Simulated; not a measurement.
# C₂H₁₀N₂Sn: one molecule under many settings, part 2 of 2

Gaussian basis; the settings change from run to run.

### Step 7. BLYP/x2c-TZVPPall

Set apart from the defaults: charge +1, multiplicity 2, restricted open-shell orbitals, atoms shaken by 0.15 Å, a grid of angular degree 47, D4 dispersion.

Contents of in.yaml:

```yaml
crystal:
  periodic: [false, false, false]
  atoms:
    - {symbol: C, position_ang: [-1.770331, 1.034750, 1.145590]}
    - {symbol: N, position_ang: [-0.203029, 1.221460, 1.122732]}
    - {symbol: Sn, position_ang: [1.028167, -0.275180, 1.375844]}
    - {symbol: N, position_ang: [0.773964, -1.503412, -0.546622]}
    - {symbol: C, position_ang: [0.898670, -1.003777, -1.790721]}
    - {symbol: H, position_ang: [-2.548453, 2.020131, 1.210233]}
    - {symbol: H, position_ang: [-2.127317, 0.337606, 1.617718]}
    - {symbol: H, position_ang: [-2.258673, 0.855789, -0.061857]}
    - {symbol: H, position_ang: [-0.150286, 2.079324, 0.237986]}
    - {symbol: H, position_ang: [0.709057, -0.987811, 2.456893]}
    - {symbol: H, position_ang: [2.583521, 0.415327, 0.957835]}
    - {symbol: H, position_ang: [0.014683, -1.912679, -0.394661]}
    - {symbol: H, position_ang: [1.889237, -0.606337, -1.841230]}
    - {symbol: H, position_ang: [1.015667, -1.883704, -2.487334]}
    - {symbol: H, position_ang: [0.015818, -0.134597, -2.200136]}
basis:
  gaussian: {orbitals: x2c-TZVPPall, final_grid: {core_spheres: 20, valence_spheres: 16, degree: 47}}
total_charge: 1
magnetization: {spin_polarized: false, initial_magnetization: 1}
hamiltonian: {xc: {name: BLYP}, dispersion: d4}
output: {forces: true}
```

Run with:

```console
$ dft run in.yaml --threads 4 --pin off --events-out ev --progress --plain --max-ram 11315MiB
```

Output, shortened:

```text
Functional definition: BLYP
  name "BLYP"
  cite "Becke, Phys. Rev. A 38, 3098 (1988) doi:10.1103/PhysRevA.38.3098"
  cite "Lee, Yang & Parr, Phys. Rev. B 37, 785 (1988) doi:10.1103/PhysRevB.37.785"
[...]
1828 factors; their error is unknown
[...]
mean field -173285.77847746 eV, -6368.1349017272 hartree, gradient 7.9e-5 eV, S^2 0.750000; 2 other end points of the search recorded, 0 dependent functions left out
[...]
reference -173285.77890325 eV, -6368.1349173748 hartree; 43, 42 occupied and 281, 282 virtual orbitals, 1828 factors
Total energy: -173286.37015899 eV, -6368.1566456224 hartree
Relativity: scalar
Atom 0 at    -1.770331     1.034750     1.145590 Å, force     1.618187     9.229569    -8.821094 eV/Å
Atom 1 at    -0.203029     1.221460     1.122732 Å, force    -5.127928     4.744694    -3.662037 eV/Å
[...]
Atom 5 at    -2.548453     2.020131     1.210233 Å, force     2.676807    -1.822105     0.709930 eV/Å
Atom 6 at    -2.127317     0.337606     1.617718 Å, force    -3.177038    -7.473566     5.621231 eV/Å
Atom 7 at    -2.258673     0.855789    -0.061857 Å, force     1.722042    -0.042228     2.580779 eV/Å
Atom 8 at    -0.150286     2.079324     0.237986 Å, force     0.597349    -3.162907     3.295579 eV/Å
Atom 9 at     0.709057    -0.987811     2.456893 Å, force    -2.858448    -6.291002     9.142627 eV/Å
Atom 10 at     2.583521     0.415327     0.957835 Å, force    -0.549674    -0.274447     0.257470 eV/Å
Atom 11 at     0.014683    -1.912679    -0.394661 Å, force    -8.456852    -5.054090     1.366420 eV/Å
Atom 12 at     1.889237    -0.606337    -1.841230 Å, force     0.638905     1.261099    -0.493194 eV/Å
Atom 13 at     1.015667    -1.883704    -2.487334 Å, force    -0.958626     0.554324    -0.167449 eV/Å
Atom 14 at     0.015818    -0.134597    -2.200136 Å, force     2.054691    -2.396350     0.815368 eV/Å
Dipole moment:    -0.500129     0.008552    -0.433362 e Å
```

Wall time 26 s (4 threads of Arm Neoverse V2, shared host); peak memory 0.92 GiB.

Largest force 12.869 eV/Å.

### Step 8. BLYP/def2-TZVPD

Options: D4 dispersion, high accuracy.

Contents of in.yaml:

```yaml
crystal:
  periodic: [false, false, false]
  atoms:
    - {symbol: C, position_ang: [-1.769902, 1.137469, 0.874944]}
    - {symbol: N, position_ang: [-0.346318, 1.378360, 1.005604]}
    - {symbol: Sn, position_ang: [0.928029, -0.199047, 1.078501]}
    - {symbol: N, position_ang: [0.784849, -1.478179, -0.490198]}
    - {symbol: C, position_ang: [0.931131, -0.968243, -1.839362]}
    - {symbol: H, position_ang: [-2.335479, 2.054588, 1.071699]}
    - {symbol: H, position_ang: [-2.090614, 0.407024, 1.624332]}
    - {symbol: H, position_ang: [-2.088603, 0.756128, -0.106701]}
    - {symbol: H, position_ang: [-0.037813, 2.117315, 0.389220]}
    - {symbol: H, position_ang: [0.513301, -1.108797, 2.457970]}
    - {symbol: H, position_ang: [2.495224, 0.467779, 1.034565]}
    - {symbol: H, position_ang: [0.005905, -2.117940, -0.418694]}
    - {symbol: H, position_ang: [1.839618, -0.361656, -1.907835]}
    - {symbol: H, position_ang: [1.051821, -1.791681, -2.551453]}
    - {symbol: H, position_ang: [0.097051, -0.344020, -2.193293]}
basis:
  gaussian: {orbitals: def2-TZVPD}
hamiltonian: {xc: {name: BLYP}, dispersion: d4}
accuracy: high
output: {forces: true}
```

Launched as before.

Output, shortened:

```text
Functional definition: BLYP
  name "BLYP"
  cite "Becke, Phys. Rev. A 38, 3098 (1988) doi:10.1103/PhysRevA.38.3098"
  cite "Lee, Yang & Parr, Phys. Rev. B 37, 785 (1988) doi:10.1103/PhysRevB.37.785"
[...]
5228 factors; integrals over basis functions are off by at most 3.3e-8 eV
[...]
mean field -11045.98466625 eV, -405.9324492474 hartree, gradient 7.6e-8 eV, S^2 0.000000; 0 other end points of the search recorded, 0 dependent functions left out
[...]
reference -11045.98474038 eV, -405.9324519715 hartree; 29, 29 occupied and 265, 265 virtual orbitals, 5228 factors
Total energy: -11046.65440047 eV, -405.9570615260 hartree
Atom 0 at    -1.769902     1.137469     0.874944 Å, force    -0.426004    -0.055617    -0.003851 eV/Å
Atom 1 at    -0.346318     1.378360     1.005604 Å, force     0.059820     0.363615     0.228325 eV/Å
[...]
Atom 5 at    -2.335479     2.054588     1.071699 Å, force    -0.114601     0.162616     0.023951 eV/Å
Atom 6 at    -2.090614     0.407024     1.624332 Å, force    -0.067353    -0.127871     0.119388 eV/Å
Atom 7 at    -2.088603     0.756128    -0.106701 Å, force    -0.079110    -0.071485    -0.179029 eV/Å
Atom 8 at    -0.037813     2.117315     0.389220 Å, force     0.146560     0.300419    -0.213437 eV/Å
Atom 9 at     0.513301    -1.108797     2.457970 Å, force    -0.060314    -0.126341     0.186786 eV/Å
Atom 10 at     2.495224     0.467779     1.034565 Å, force     0.212524     0.093966    -0.009965 eV/Å
Atom 11 at     0.005905    -2.117940    -0.418694 Å, force    -0.284048    -0.271077     0.054789 eV/Å
Atom 12 at     1.839618    -0.361656    -1.907835 Å, force     0.149485     0.110575    -0.024473 eV/Å
Atom 13 at     1.051821    -1.791681    -2.551453 Å, force     0.013129    -0.141176    -0.141862 eV/Å
Atom 14 at     0.097051    -0.344020    -2.193293 Å, force    -0.148459     0.119472    -0.084628 eV/Å
Dipole moment:    -0.157235     0.033297    -0.182386 e Å
```

Wall time 29 s (4 threads of Arm Neoverse V2, shared host); peak memory 2.7 GiB.

Largest force 0.580 eV/Å, dipole 1.17 D.

### Step 9. wB97X-V/def2-mTZVPP

Set apart from the defaults: charge +1, multiplicity 2.

Edit in.yaml of step 8 so:

```diff
@@ -19,5 +19,6 @@
 basis:
-  gaussian: {orbitals: def2-TZVPD}
-hamiltonian: {xc: {name: BLYP}, dispersion: d4}
-accuracy: high
+  gaussian: {orbitals: def2-mTZVPP}
+total_charge: 1
+magnetization: {spin_polarized: true, initial_magnetization: 1}
+hamiltonian: {xc: {name: wB97X-V}}
 output: {forces: true}
```

Same command.

Output, shortened:

```text
Functional definition: wB97X-V
  name "wB97X-V"
  cite "Mardirossian & Head-Gordon, Phys. Chem. Chem. Phys. 16, 9904 (2014) doi:10.1039/C3CP54374A"
  cite "Becke, J. Chem. Phys. 107, 8554 (1997) doi:10.1063/1.475007"
  cite "Vydrov & Van Voorhis, J. Chem. Phys. 133, 244103 (2010) doi:10.1063/1.3521275"
[...]
      + integral(e_c_pw_opposite_spin*poly(b97_u_opposite, cos0, cos1)) + vv10(b, c)
1692 factors; integrals over basis functions are off by at most 1.3e-3 eV
401 factors; integrals over basis functions are off by at most 6.1e-6 eV
[...]
mean field -11039.37851833 eV, -405.6896777893 hartree, gradient 1.2e-6 eV, S^2 0.791382; 2 other end points of the search recorded, 0 dependent functions left out
[...]
reference -11039.37851596 eV, -405.6896777021 hartree; 29, 28 occupied and 143, 144 virtual orbitals, 1692 factors
Total energy: -11039.37851596 eV, -405.6896777021 hartree
[...]
Atom 5 at    -2.335479     2.054588     1.071699 Å, force     0.121522     0.136873    -0.113400 eV/Å
Atom 6 at    -2.090614     0.407024     1.624332 Å, force     0.082816    -0.046005     0.012030 eV/Å
Atom 7 at    -2.088603     0.756128    -0.106701 Å, force     0.212747     0.188271    -0.106200 eV/Å
Atom 8 at    -0.037813     2.117315     0.389220 Å, force     0.062629     0.499899    -0.165246 eV/Å
Atom 9 at     0.513301    -1.108797     2.457970 Å, force    -0.062430     0.131857    -0.303712 eV/Å
Atom 10 at     2.495224     0.467779     1.034565 Å, force    -0.308885    -0.053919    -0.126235 eV/Å
Atom 11 at     0.005905    -2.117940    -0.418694 Å, force    -0.258913    -0.458322    -0.061485 eV/Å
Atom 12 at     1.839618    -0.361656    -1.907835 Å, force     0.006480     0.027201     0.091187 eV/Å
Atom 13 at     1.051821    -1.791681    -2.551453 Å, force    -0.153950    -0.130017     0.075541 eV/Å
Atom 14 at     0.097051    -0.344020    -2.193293 Å, force    -0.170931    -0.197082     0.154713 eV/Å
Dipole moment:    -0.499952     0.105344    -0.579475 e Å
```

Wall time 35 s (4 threads of Arm Neoverse V2, shared host); peak memory 0.99 GiB.

Largest force 2.624 eV/Å, ⟨S²⟩ 0.791.

### Step 10. MP2/def2-SVP

Set apart from the defaults: charge -1, multiplicity 2, finite nuclei, a point charge of 1.00 e beside it, the search for lower states set to off.

Edit in.yaml of step 9 so:

```diff
@@ -19,6 +19,8 @@
 basis:
-  gaussian: {orbitals: def2-mTZVPP}
-total_charge: 1
+  gaussian: {orbitals: def2-SVP, nuclear_model: gaussian, point_charges: [{charge: 1.00, position_ang: [5.919, -0.112, 0.008]}]}
+total_charge: -1
 magnetization: {spin_polarized: true, initial_magnetization: 1}
-hamiltonian: {xc: {name: wB97X-V}}
+hamiltonian: {xc: {name: HF}}
+correlation: {method: mp2}
+scf: {lower_state_search: off}
 output: {forces: true}
```

The command is unchanged.

Output, shortened:

```text
Functional definition: HF
  name "HF"
  cite "Fock, Z. Phys. 61, 126 (1930) doi:10.1007/BF01340294"
  parent pbe
[...]
1437 factors; integrals over basis functions are off by at most 1.3e-3 eV
[...]
mean field -10982.43777927 eV, -403.5971442245 hartree, gradient 7.5e-6 eV, S^2 0.760171; 0 other end points of the search recorded, 0 dependent functions left out
8 core orbitals not correlated: weight in the atoms' cores, before any rotation towards them, 1.000 or more for the frozen orbitals, at most 0.000 for the correlated occupied ones
reference -10982.43777927 eV, -403.5971442245 hartree; 22, 21 occupied and 102, 103 virtual orbitals, 1437 factors
second order -21.03114166 eV of doubles, -0.00000000 eV of singles
[...]
Total energy: -11003.46892093 eV, -404.3700244252 hartree
Atom 0 at    -1.769902     1.137469     0.874944 Å, force     0.569924     0.261483     0.216498 eV/Å
[...]
Atom 6 at    -2.090614     0.407024     1.624332 Å, force    -0.111816    -0.252358     0.121320 eV/Å
Atom 7 at    -2.088603     0.756128    -0.106701 Å, force    -0.102732    -0.215472    -0.401230 eV/Å
Atom 8 at    -0.037813     2.117315     0.389220 Å, force     0.257287     0.149314    -0.560609 eV/Å
Atom 9 at     0.513301    -1.108797     2.457970 Å, force     0.410876    -0.220778     0.026429 eV/Å
Atom 10 at     2.495224     0.467779     1.034565 Å, force     0.858439    -0.538596     0.726587 eV/Å
Atom 11 at     0.005905    -2.117940    -0.418694 Å, force    -0.556030    -0.276587     0.016712 eV/Å
Atom 12 at     1.839618    -0.361656    -1.907835 Å, force     0.123161     0.439361     0.056080 eV/Å
Atom 13 at     1.051821    -1.791681    -2.551453 Å, force     0.016431    -0.406168    -0.262621 eV/Å
Atom 14 at     0.097051    -0.344020    -2.193293 Å, force    -0.254595     0.396500    -0.093286 eV/Å
Dipole moment:    -0.318511    -0.253459     0.467356 e Å
Checks for a lower state left out: starts, cluster_reference, orbital_swaps, neighbouring_geometries, increment
```

Run time: 8 s. Hardware: 4 threads of Arm Neoverse V2, shared host; peak memory 0.78 GiB.

Largest force 2.709 eV/Å, ⟨S²⟩ 0.760.

### Step 11. The runs in one table

| level | charge | multiplicity | geometry | functions | energy (eV) | time |
| --- | --- | --- | --- | --- | --- | --- |
| wPBEh/x2c-TZVPPall | -1 | 2 | relaxed | 324 | -173277.701 | 55 s |
| B2PLYP/def2-SVP | 0 | 1 | relaxed | 132 | -11030.181 | 8.5 s |
| B97M-V/def2-SVP | 0 | 1 | relaxed | 132 | -11042.949 | 6.5 s |
| PBE-QIDH/def2-mTZVPP | 1 | 2 | relaxed | 172 | -11026.566 | 26 s |
| SPW92/def2-TZVPP | 0 | 1 | relaxed | 314 | -10994.959 | 2.4 s |
| BLYP/x2c-TZVPPall | 1 | 2 | shaken | 324 | -173286.370 | 26 s |
| BLYP/def2-TZVPD | 0 | 1 | relaxed | 294 | -11046.654 | 29 s |
| wB97X-V/def2-mTZVPP | 1 | 2 | relaxed | 172 | -11039.379 | 35 s |
| MP2/def2-SVP | -1 | 2 | relaxed, point charge | 132 | -11003.469 | 8 s |

### Step 12. Outcome

This closing draws on all 2 parts.

```
                                         quantity                     value
                                             runs                         9
                                         quickest   SPW92/def2-TZVPP, 2.4 s
                                          slowest  wPBEh/x2c-TZVPPall, 55 s
spread of total energies, same state and geometry                   51.7 eV
                  dipole, same state and geometry            1.17 to 1.26 D
```

In words: Run time spans a factor of 23, from SPW92/def2-TZVPP to wPBEh/x2c-TZVPPall. The jobs differ in tasks and options as well as level. Total energies at one charge and spin differ by 52 eV between levels, so only differences within one level mean anything. At the PBE0-D4/def2-TZVP geometry and in the same state, the sound runs without point charges leave forces up to 0.58 eV/Å (BLYP/def2-TZVPD).
